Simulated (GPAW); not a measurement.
GaGe3:

```
CELL_PARAMETERS angstrom
4.27847 0.00000 0.00000
0.00000 4.27847 0.00000
0.00000 0.00000 4.27847
ATOMIC_POSITIONS crystal
Ge 0.50000 0.50000 0.00000
Ge 0.50000 0.00000 0.50000
Ge 0.00000 0.50000 0.50000
Ga 0.00000 0.00000 0.00000
```

The cell comes from a database or a generator and needn't be the stable form of this composition.

* Program: GPAW 26.7.0
* Task: relaxation of cell and atoms
* Functional: PBEsol
* Dispersion: D3(BJ)+ATM
* Potentials or basis: PAW data sets generated in the run's folder for this functional
* Cutoff: 600 eV
* Basis: pw
* k mesh: 6 × 6 × 6
* Occupations: fermi-dirac, width 0.05 eV
* Spin: no spin polarisation

At the start: pressure -6.0 GPa; volume 19.58 Å³/atom.

Problem. How do energy, volume and symmetry change on relaxing?

Solution. Over 4 steps the energy falls by 37.6 meV/atom and the volume is 17.74 Å³/atom (-9.4 %); space group Pm-3m (No. 221, to 0.05 Å).

Step by step:
```tsv
step	energy change (eV)	largest force (eV/Å)	pressure (GPa)	volume (Å³)
1	0.0000	0.0000	-6.00	78.32
2	-0.0220	0.0000	-5.63	77.71
3	-0.1463	0.0000	1.13	69.83
4	-0.1503	0.0000	-0.13	70.98
```

Final structure:
```cif
data_structure
_symmetry_space_group_name_H-M 'P 1'
_symmetry_Int_Tables_number 1
_cell_length_a 4.1404
_cell_length_b 4.1404
_cell_length_c 4.1404
_cell_angle_alpha 90.000
_cell_angle_beta 90.000
_cell_angle_gamma 90.000
_cell_volume 70.98
loop_
_atom_site_label
_atom_site_type_symbol
_atom_site_fract_x
_atom_site_fract_y
_atom_site_fract_z
_atom_site_occupancy
Ge1 Ge 0.50000 0.50000 0.00000 1
Ge2 Ge 0.50000 0.00000 0.50000 1
Ge3 Ge 0.00000 0.50000 0.50000 1
Ga1 Ga 0.00000 0.00000 0.00000 1
```

Caveat: the real-space grid changes only in steps as the cell moves; pairwise dispersion overbinds metals, which lowers pressure and volume.

Time and hardware: the GPAW run behind this (4 atoms in its input) took 66 s (wall time) on one thread of Arm Neoverse V1. The host was shared with other jobs, which can slow a run.
